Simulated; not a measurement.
# MgH2: properties of a relaxed candidate, part 2 of 2

The task, for MgH2: see whether it has a gap, which orbitals make up the states near it and how charge is shared, tighten the relaxation and compute its phonons.

DFT PBE, scalar-relativistic, plane waves, PAW.

## Step 4: Changing settings: ecutwfc 300 eV, mp_grid.grid [8, 8, 5], scf.algorithm density_mixing

The input, input.yaml:

```yaml
crystal:
  lattice:
    - [5.7177212442, 0.0, 0.0]
    - [-2.8588606221, 4.9516918492, 0.0]
    - [0.0, 0.0, 6.2817394538]
  atoms:
    - { symbol: Mg, position: [0.0, 0.5, 0.6666666667] }
    - { symbol: Mg, position: [0.5, 0.5, 0.3333333333] }
    - { symbol: Mg, position: [0.5, 0.0, 0.0] }
    - { symbol: H, position: [0.7902274114, 0.5804548228, 0.5] }
    - { symbol: H, position: [0.2097725886, 0.4195451772, 0.5] }
    - { symbol: H, position: [0.7902274114, 0.2097725886, 0.8333333333] }
    - { symbol: H, position: [0.2097725886, 0.7902274114, 0.8333333333] }
    - { symbol: H, position: [0.4195451772, 0.2097725886, 0.1666666667] }
    - { symbol: H, position: [0.5804548228, 0.7902274114, 0.1666666667] }
basis:
  ecutwfc: "300 eV"
kpoints:
  mp_grid: { grid: [8, 8, 5] }
hamiltonian:
  xc: pbe
scf:
  occupations: { method: fixed }
  algorithm: density_mixing
output:
  forces: true
  eigenvalues: true
  stress: true
relax:
  adjacent_minimum: "off"
  f_tol: 0.001
  max_steps: 60
  cell: { stress_tol: 0.01 }
```

On the command line:

```
$ dft run input.yaml --threads 1 --pin off --max-ram 2560MiB --backend cpu --events-out ev --progress --plain --runs-dir out
```

Standard output (excerpt; [...] marks lines left out):

```text
Warning: basis.ecutwfc = 300 eV is below the records' recommended 420 eV, and the density's cutoff is lower with it unless basis.ecutrho_ratio is high enough to keep the records' density cutoff: compare with a run at a higher cutoff
Warning: RAYON_NUM_THREADS=1 ignored (pool sized by the plan → 1); use --threads N
[...]
Pseudopotentials: kind: paw
Pseudopotential: Mg, paw, valence charge 10, recommended cutoff 420 eV (normal), Mg.paw
Pseudopotential: H, paw, valence charge 1, recommended cutoff 420 eV (normal), H.paw
Functional definition: PBE
[...]
Crystal: 9 atoms, lattice volume = 177.851 Å³
Basis set: ecut = 300 eV, 2057 PW (Γ), exchange–correlation on 72×72×72 points (8 copies of the dense FFT grid, shifted against one another)
Bands: 27, of which v1, the nominal top of the filled ones, is band 18 counted from 1 (17 counted from 0)
Symmetry: 12 space group operations
Space group: P6222 (ITA 180), of the structure as read, at distance tolerance 5.6e-5 Å
k-points: 30 of 320 (time reversal used)
[...]
--- Relaxed structure (4 steps of the walk, 4 accepted, 2 SCFs on fresh bases) ---
  F+E_penalty+E_count = -5867.06843913 eV   max|allowed force component| = 2.518e-4 eV/Å   (the final SCF, on the basis selected at the relaxed cell)
  cell:  # Å, volume = 178.1908 Å³
    - [5.727325877040648, -5.22171735575193e-34, 5.22171735575193e-34]
    - [-2.863662938520324, 4.960009705269191, -2.8934924204674197e-34]
    - [5.916083061494449e-34, 5.7368078172067375e-34, 6.272648500458619]
  atoms:
    - { symbol: Mg, position: [-1.0741756038993661e-34, 0.5, 0.6666666666666667] }
    - { symbol: Mg, position: [0.5, 0.5, 0.33333333333333326] }
    - { symbol: Mg, position: [0.5, 1.520527121363831e-22, 6.901867407133635e-35] }
    - { symbol: H, position: [0.7901511526676614, 0.580302305335323, 0.5] }
    - { symbol: H, position: [0.20984884733233844, 0.4196976946646769, 0.5] }
    - { symbol: H, position: [0.7901511526676614, 0.20984884733233844, 0.8333333333333334] }
    - { symbol: H, position: [0.2098488473323384, 0.7901511526676613, 0.8333333333333334] }
    - { symbol: H, position: [0.41969769466467693, 0.20984884733233844, 0.16666666666666663] }
    - { symbol: H, position: [0.580302305335323, 0.7901511526676613, 0.16666666666666663] }
```

Run time: 39 s. Hardware: 1 thread of Arm Neoverse V2, shared host; peak memory 0.33 GiB.

| run | ending | energy change | pressure (GPa) | gap (eV) | force (eV/Å) | cycles | time |
| --- | --- | --- | --- | --- | --- | --- | --- |
| step 3 | converged | 0 | 0.0 | 5.18 | 0.00 | 25 | 32 s |
| variant | converged | +20.8 meV/atom | 0.0 | 5.22 | 0.00 | 29 | 39 s |

Changing the cutoff, k-point mesh and solver moves the energy by +20.8 meV/atom, and the gap on the mesh goes from 5.18 to 5.22 eV and the final volume goes from 177.87 to 178.19 Å³. More than one kind of setting changed, and this run alone doesn't tell their shares apart. A gap read on a mesh depends on which points the mesh holds, and a coarse mesh shifts the density too. The log warns that the cutoff is under what these potentials recommend, so the shift holds truncation error. The variant is not converged in its settings.

## Step 5: Phonon dispersion

The input, input.yaml:

```yaml
crystal:
  lattice:
    - [5.7251473375, 0.0, 0.0]
    - [-2.8625736687, 4.9581230347, 0.0]
    - [0.0, 0.0, 6.2661331033]
  atoms:
    - { symbol: Mg, position: [0.0, 0.5, 0.6666666667] }
    - { symbol: Mg, position: [0.5, 0.5, 0.3333333333] }
    - { symbol: Mg, position: [0.5, 0.0, 0.0] }
    - { symbol: H, position: [0.7901016286, 0.5802032573, 0.5] }
    - { symbol: H, position: [0.2098983714, 0.4197967427, 0.5] }
    - { symbol: H, position: [0.7901016286, 0.2098983714, 0.8333333333] }
    - { symbol: H, position: [0.2098983714, 0.7901016286, 0.8333333333] }
    - { symbol: H, position: [0.4197967427, 0.2098983714, 0.1666666667] }
    - { symbol: H, position: [0.5802032573, 0.7901016286, 0.1666666667] }
basis:
  ecutwfc: 420
kpoints:
  mp_grid: { grid: [6, 6, 4] }
hamiltonian:
  xc: pbe
scf:
  occupations: { method: fixed }
output:
  eigenvalues: true
phonons:
  method: dfpt
  dielectric: true
  rigid_motions: translations
  eigenvectors: true
  qmesh: [2, 2, 1]
  temperatures: { t_max: 1000, t_step: 100 }
  qpath:
    path:
      - [[0.0, 0.0, 0.0], [0.5, 0.0, 0.0], [0.33333333, 0.33333333, 0.0], [0.0, 0.0, 0.0], [0.0, 0.0, 0.5], [0.5, 0.0, 0.5], [0.33333333, 0.33333333, 0.5], [0.0, 0.0, 0.5]]
      - [[0.5, 0.0, 0.5], [0.5, 0.0, 0.0]]
      - [[0.33333333, 0.33333333, 0.5], [0.33333333, 0.33333333, 0.0]]
    npoints: 8
```

On the command line:

```
$ dft run input.yaml --threads 1 --pin off --max-ram 2560MiB --backend cpu --events-out ev --progress --plain --runs-dir out
```

Standard output (excerpt; [...] marks lines left out):

```text
Warning: phonons: the dynamical matrix that this run interpolates holds no multipole term above the dipole-dipole one, and a site of this crystal is no centre of inversion, so its interpolated transverse optical and acoustic branches and sound speeds can stay off near Gamma, and the [...]
Warning: RAYON_NUM_THREADS=1 ignored (pool sized by the plan → 1); use --threads N
[...]
[... 4 set-up lines as earlier in the session ...]
[...]
Crystal: 9 atoms, lattice volume = 177.870 Å³
Basis set: ecut = 420 eV, 3513 PW (Γ), exchange–correlation on 80×80×90 points (8 copies of the dense FFT grid, shifted against one another)
Bands: 27, of which v1, the nominal top of the filled ones, is band 18 counted from 1 (17 counted from 0)
[... 1 set-up line as earlier in the session ...]
k-points: 76 of 144 (irreducible under 1 space group operation, time reversal used)
[...]
        614.57      2            70.8694
        625.04      1             0.0000
        660.76      1            32.7605
        667.99      1             0.0000
       1599.70      2           114.5002
       1629.37      1             0.0000
       1704.78      1            70.9493
       1765.13      2             0.0000
--- Phonons (arbitrary-q DFPT): 2 irreducible q on the 2×2×1 mesh ---
  q = [0.0000, 0.0000, 0.0000] (star 1, of the zone-centre solve; hermiticity 1.71e-7, symmetrization 7.10e-8): -99.03 -0.00 -0.00 -0.00 68.42 68.42 207.22 207.22 208.90 313.54 330.73 330.73 489.21 489.95 489.95 604.62 604.62 614.57 614.57 625.04 667.99 1599.70 1599.70 1601.64 1629.37 [...]
  sum rule: each row above includes the acoustic sum rule's correction from the zone centre's row sums; it moved no ω² by more than (1.30 cm⁻¹)²
  mesh force constants: q→R imaginary residual 2.54e-17; ASR residual 3.488e-5 → 0.000e0 eV/Å²; symmetrization residual 7.994e-15 eV/Å²
  interpolated dispersion: 76 rows × 27 modes
  density of states and harmonic sums: on the 14×14×10 q-mesh, interpolated from the force constants of a 2×2×1 supercell (with the dipole–dipole term)
  largest difference from the sums on the solved wave vectors: F 1.59e-1 eV, S 2.50e-4 and C_V 8.70e-5 eV/K
[...]
```

Run time: 7.2 min. Hardware: 1 thread of Arm Neoverse V2, shared host; peak memory 1.3 GiB.

Frequencies at the path's corners, from the force constants of the 2×2×1 mesh (cm⁻¹):

```
point                                                                                                      frequencies
    M  83i 16 83 128 138 139 160 208 261 266 401 423 438 478 541 553 559 610 659 670 743 1594 1612 1622 1712 1754 1767
    K   37 89 89 126 140 140 157 222 222 329 329 408 490 509 509 536 583 583 671 671 739 1593 1617 1617 1730 1730 1774
    A  50i 37i 37i 98 98 134 134 164 208 309 309 354 452 563 594 594 597 629 629 661 661 1580 1625 1625 1720 1720 1793
    L  36i 47 68 111 133 163 197 218 244 256 398 435 453 459 493 536 537 652 677 680 733 1601 1611 1612 1704 1751 1782
    H   40 65 65 134 163 163 196 196 257 279 388 388 486 486 491 518 518 639 686 712 712 1604 1609 1609 1701 1768 1768
```

Phonon density of states in bins of 100 cm⁻¹:

| bin centre (cm⁻¹) | share of modes (%) |
| --- | --- |
| -100 | 0.6 |
| 0 | 5.0 |
| 100 | 14.5 |
| 200 | 11.2 |
| 300 | 7.5 |
| 400 | 6.4 |
| 500 | 13.3 |
| 600 | 8.5 |
| 700 | 10.8 |
| 800 | 0.0 |
| 900 | 0.0 |
| 1000 | 0.0 |
| 1100 | 0.0 |
| 1200 | 0.0 |
| 1300 | 0.0 |
| 1400 | 0.0 |
| 1500 | 0.0 |
| 1600 | 11.1 |
| 1700 | 5.6 |
| 1800 | 5.5 |

With imaginary modes the harmonic sums leave part of the spectrum out, so they are not quoted.

## Step 6: Summary of results

This closing draws on all 2 parts.

| quantity | value |
| --- | --- |
| gap | 5.17 eV, indirect on the path |
| Bader charges | Mg +1.61, H -0.80 e |
| highest frequency on the q mesh (Γ without the LO field) | 1767 cm⁻¹ |
| lowest mode on the q mesh | 99i cm⁻¹ at q = (0.000, 0.000, 0.000) |

**Reading.** It has a gap of 5.17 eV, with the valence top at A and the conduction bottom at K on the path. Of the projected weight, the top eV of the valence band is H 1s (99 %). By Bader's charges (1.6 e at most) the bonding is largely ionic. The structure is dynamically unstable: at q = (0.00, 0.00, 0.00) a mode is imaginary, 99i cm⁻¹, so the cell with that distortion lies lower. The q mesh is coarse, so values between its points are rough.
